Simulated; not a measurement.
# LiB2N2: a trial structure relaxed, part 3 of 4

Where does this trial cell of LiB2N2 go when cell and atoms are let free?

DFT PBE, scalar-relativistic, plane waves, PAW. Earlier steps stand in the parts before.

## 5. Spin check on a coarse mesh

The input, input.yaml:

```yaml
crystal:
  lattice:
    - [9.2619266623, 0.0, 0.0]
    - [0.0, 5.0238218149, 0.0]
    - [0.0, 0.0, 4.3819650849]
  atoms:
    - { symbol: Li, position: [0.5, 0.30574484, 0.25] }
    - { symbol: Li, position: [0.0, 0.80574484, 0.25] }
    - { symbol: Li, position: [0.0, 0.19425516, 0.75] }
    - { symbol: Li, position: [0.5, 0.69425516, 0.75] }
    - { symbol: B, position: [0.7707482047, 0.1279282513, 0.1025139423] }
    - { symbol: B, position: [0.7707482047, 0.8720717487, 0.6025139423] }
    - { symbol: B, position: [0.2292517953, 0.8720717487, 0.8974860577] }
    - { symbol: B, position: [0.2292517953, 0.1279282513, 0.3974860577] }
    - { symbol: B, position: [0.7292517953, 0.3720717487, 0.6025139423] }
    - { symbol: B, position: [0.2707482047, 0.6279282513, 0.3974860577] }
    - { symbol: B, position: [0.7292517953, 0.6279282513, 0.1025139423] }
    - { symbol: B, position: [0.2707482047, 0.3720717487, 0.8974860577] }
    - { symbol: "N", position: [0.2342816263, 0.8728996532, 0.2316246196], spin: 1.0 }
    - { symbol: "N", position: [0.7657183737, 0.1271003468, 0.7683753804], spin: 1.0 }
    - { symbol: "N", position: [0.2342816263, 0.1271003468, 0.7316246196], spin: 1.0 }
    - { symbol: "N", position: [0.7657183737, 0.8728996532, 0.2683753804], spin: 1.0 }
    - { symbol: "N", position: [0.2657183737, 0.6271003468, 0.7316246196], spin: 1.0 }
    - { symbol: "N", position: [0.2657183737, 0.3728996532, 0.2316246196], spin: 1.0 }
    - { symbol: "N", position: [0.7342816263, 0.3728996532, 0.2683753804], spin: 1.0 }
    - { symbol: "N", position: [0.7342816263, 0.6271003468, 0.7683753804], spin: 1.0 }
basis:
  ecutwfc: 420
kpoints:
  mp_grid: { grid: [2, 4, 4] }
hamiltonian:
  xc: pbe
scf:
  occupations: { method: gaussian, width: 0.1 }
  lower_state_search: "off"
output:
  forces: true
  stress: true
  eigenvalues: true
  populations: true
magnetization:
  spin_polarized: true
```

The run is started by

```console
$ dft run input.yaml --threads 1 --pin off --max-ram 2560MiB --backend cpu --events-out ev --progress --plain --runs-dir out
```

What it wrote:

```text
[... 55 lines left out ...]
SCF 1 converged in 19 iterations: F = -5154.554670 eV  dr2 = 1.88e-10
SCF converged after 19 iterations
Magnetization: 0.0004 μB (38.0002 up, 37.9998 down)
Absolute magnetization: 0.0004 μB (∫|ρ↑−ρ↓|, with the PAW one-centre terms)
Spin contamination: 0.0000 ħ² per cell (⟨S²⟩ above its minimum at these occupations)
Per-site moments (μB) at R_I (Å): [(7.540362408126741e-6, 0.9064463248087883), (7.540362408144872e-6, 0.9064463248087883), (7.540362408179561e-6, 0.9064463248087883), (7.540362408155128e-6, 0.9064463248087881), (6.435796577193243e-6, 0.6042837656546045), (6.435796577138875e-6, 0.6042837656546043), (6.435796577131784e-6, 0.6042837656546043), (6.435796577180643e-6, 0.6042837656546044), (6.435796577162861e-6, 0.6042837656546043), (6.435796577180721e-6, 0.6042837656546044), (6.435796577185857e-6, 0.6042837656546045), (6.435796577164022e-6, 0.6042837656546043), (1.6819056817358011e-6, 0.6042837656546043), (1.6819056817390158e-6, 0.6042837656546045), (1.6819056817622792e-6, 0.6042837656546044), (1.6819056817395223e-6, 0.6042837656546043), (1.68190568174071e-6, 0.6042837656546044), (1.6819056817219877e-6, 0.6042837656546043), (1.6819056817181386e-6, 0.6042837656546043), (1.6819056817085216e-6, 0.6042837656546045)]
Free energy (F): -5154.554670 eV
Harris-Foulkes:  -5154.554670 eV  (|F-HF|=2.98e-10)
Internal energy: -5154.520462 eV  (E = F + TS)
E sigma→0 (E₀):  -5154.537566 eV
Entropy (-TS):   -0.034209 eV (-1.710 meV/atom)
Fermi energy:    6.840261 eV
--- Per-component energies (eV) ---
  E_band       = -546.125238
  E_kinetic    = 1551.228009
  E_local      = -4017.219055  (includes V_loc(G=0)·N_el)
  E_nonlocal   = 325.600131
  E_hartree    = 1397.698230
  E_xc         = -779.647987
  E_vxc        = -969.862233  (∫ρ·V_xc dr)
  E_paw        = -1736.514535  (= ΣΔE_a)
  E_vpaw       = -231.269163  (= ΣTr[D̂ρ^β])
  E_aug_tail   = 0.000847  (compensation charges beyond the density's cutoff)
  E_ewald      = -1895.666102
  E_smearing   = -0.034209  (= −TS)
  E_closure    = 0.000000  (closes the sum)
  Σ components = -5154.554670   (vs F -5154.554670, Δ=0.00e0)
--- Forces (eV/Å), atoms counted from 1 ---
  atom   1  Li     0.00000000    -0.00014643     0.00000000
  atom   2  Li     0.00000000    -0.00014643     0.00000000
  atom   3  Li     0.00000000     0.00014643     0.00000000
  atom   4  Li     0.00000000     0.00014643     0.00000000
  atom   5  B      0.04039575     0.02137530     0.11679874
  atom   6  B      0.04039575    -0.02137530     0.11679874
  atom   7  B     -0.04039575    -0.02137530    -0.11679874
  atom   8  B     -0.04039575     0.02137530    -0.11679874
  atom   9  B     -0.04039575    -0.02137530     0.11679874
  atom  10  B      0.04039575     0.02137530    -0.11679874
  atom  11  B     -0.04039575     0.02137530     0.11679874
  atom  12  B      0.04039575    -0.02137530    -0.11679874
  atom  13  N      0.05567870    -0.02981415     0.10473460
  atom  14  N     -0.05567870     0.02981415    -0.10473460
  atom  15  N      0.05567870     0.02981415     0.10473460
  atom  16  N     -0.05567870    -0.02981415    -0.10473460
  atom  17  N     -0.05567870     0.02981415     0.10473460
  atom  18  N     -0.05567870    -0.02981415     0.10473460
  atom  19  N      0.05567870    -0.02981415    -0.10473460
  atom  20  N      0.05567870     0.02981415    -0.10473460
  max |Σ_I F_I| component: 2.08e-17 eV/Å
--- Stress (GPa, compression-positive) ---
        1.225843       0.000000       0.000000
        0.000000      -0.343474       0.000000
        0.000000       0.000000      -0.639571
  P = ⅓ Tr σ = 0.0809 GPa (0.809 kbar)
--- Band table (eV; the first three rows and the last of 36) ---
  k-point 0 ↑: bands = ["-40.8317", "-40.8317", "-40.8217", "-40.8217", "-14.2016", "-14.2000", "-11.2866", "-11.2852", "-11.2850", "-11.2738", "-11.1895", "-11.1792", "-5.4538", "-5.4214", "-4.1296", "-4.1116", "-4.0917", "-4.0655", "-2.6658", "-2.5560", "-2.4394", "-2.4156", "-2.0907", "-1.9049", "-0.9807", "-0.9157", "1.4366", "1.4977", "1.5388", "1.5410", "2.0626", "2.0766", "2.0820", "2.1077", "2.4165", "2.5243", "5.3935", "6.4217", "7.4800", "7.8959", "7.9289", "8.0748", "8.3378", "8.4437", "9.1256", "10.5889", "10.6524", "11.1203", "12.1155", "12.2606", "12.9267", "12.9694", "13.3404", "13.4016", "13.6348", "13.8716", "14.5530", "14.7916", "14.8124", "14.8590", "15.0045", "15.1082"]
  k-point 1 ↑: bands = ["-40.8302", "-40.8302", "-40.8232", "-40.8232", "-13.9072", "-13.9058", "-11.8977", "-11.8922", "-11.2302", "-11.2292", "-11.2260", "-11.2179", "-4.9180", "-4.9024", "-4.8866", "-4.8668", "-4.2581", "-4.2297", "-2.0942", "-1.8610", "-1.4227", "-1.4068", "-1.2591", "-1.2013", "-0.6704", "-0.6098", "0.6423", "0.6728", "0.8950", "1.0532", "1.2374", "1.2520", "1.9603", "1.9993", "2.1473", "2.2514", "5.5668", "6.7871", "7.5533", "7.5693", "8.1588", "8.1672", "8.2543", "8.7891", "9.5040", "9.6632", "10.9773", "11.5185", "12.5067", "12.5999", "12.7004", "12.8623", "12.9900", "13.0216", "13.7732", "14.1189", "14.1490", "14.1559", "14.1987", "14.3344", "14.5916", "14.9295"]
  k-point 2 ↑: bands = ["-40.8267", "-40.8267", "-40.8267", "-40.8267", "-13.0679", "-13.0679", "-13.0662", "-13.0662", "-11.1705", "-11.1705", "-11.1613", "-11.1613", "-5.4098", "-5.4098", "-5.3713", "-5.3713", "-1.7797", "-1.7797", "-1.7517", "-1.7517", "-1.0546", "-1.0546", "-0.9112", "-0.9112", "-0.4088", "-0.4088", "-0.2903", "-0.2903", "0.2148", "0.2148", "0.2597", "0.2597", "2.1087", "2.1087", "2.1678", "2.1678", "5.8214", "5.8214", "7.7173", "7.7173", "8.2467", "8.2467", "8.2640", "8.2640", "10.6608", "10.6608", "11.1060", "11.1060", "12.0560", "12.0560", "12.4813", "12.4813", "12.9000", "12.9000", "13.3863", "13.3863", "13.4647", "13.4647", "14.0582", "14.0582", "14.5162", "14.5162"]
  k-point 17 ↓: bands = ["-40.8267", "-40.8267", "-40.8267", "-40.8267", "-12.3064", "-12.3064", "-12.3064", "-12.3064", "-12.2934", "-12.2934", "-12.2934", "-12.2934", "-3.1261", "-3.1261", "-3.1261", "-3.1261", "-3.0820", "-3.0820", "-3.0820", "-3.0820", "-0.8014", "-0.8014", "-0.8014", "-0.8014", "-0.7973", "-0.7973", "-0.7973", "-0.7973", "0.4198", "0.4198", "0.4198", "0.4198", "0.5483", "0.5483", "0.5483", "0.5483", "7.0986", "7.0986", "7.0986", "7.0986", "9.5297", "9.5297", "9.5297", "9.5297", "10.2083", "10.2083", "10.2083", "10.2083", "11.7060", "11.7060", "11.7060", "11.7060", "14.1247", "14.1247", "14.1247", "14.1247", "14.8505", "14.8505", "14.8505", "14.8505", "15.5802", "15.5802"]
--- Löwdin populations: 20 sites ---
  site symbol       q [e]    m [muB]
     0     Li      2.4205     0.0000
     1     Li      2.4205     0.0000
     2     Li      2.4205     0.0000
     3     Li      2.4205     0.0000
     4      B      2.8130     0.0000
     5      B      2.8130     0.0000
     6      B      2.8130     0.0000
     7      B      2.8130     0.0000
     8      B      2.8130     0.0000
     9      B      2.8130     0.0000
    10      B      2.8130     0.0000
    11      B      2.8130     0.0000
    12      N      5.3777     0.0000
    13      N      5.3777     0.0000
    14      N      5.3777     0.0000
    15      N      5.3777     0.0000
    16      N      5.3777     0.0000
    17      N      5.3777     0.0000
    18      N      5.3777     0.0000
    19      N      5.3777     0.0000
  spilling = 0.010420 (of n_electrons = 76.000000)
```

It took 51 s on 1 thread of Intel Xeon Platinum 8488C (Sapphire Rapids), shared host; peak memory 0.72 GiB.

By site:

```
atom  Löwdin electrons
 Li1              2.42
 Li2              2.42
 Li3              2.42
 Li4              2.42
  B5              2.81
  B6              2.81
  B7              2.81
  B8              2.81
  B9              2.81
 B10              2.81
 B11              2.81
 B12              2.81
 N13              5.38
 N14              5.38
 N15              5.38
 N16              5.38
 N17              5.38
 N18              5.38
 N19              5.38
 N20              5.38
```

The Löwdin counts miss 0.79 of the 76 electrons, which the atomic orbitals do not span, so they are no charges.

The same cell is solved with trial moments on N. The largest site moment that stays is 0.00 μB and the cell's total 0.00 μB. The workflow keeps spin only above 0.25 μB on a site, so the next run goes without spin.

(Part 3 of 4 ends here.)
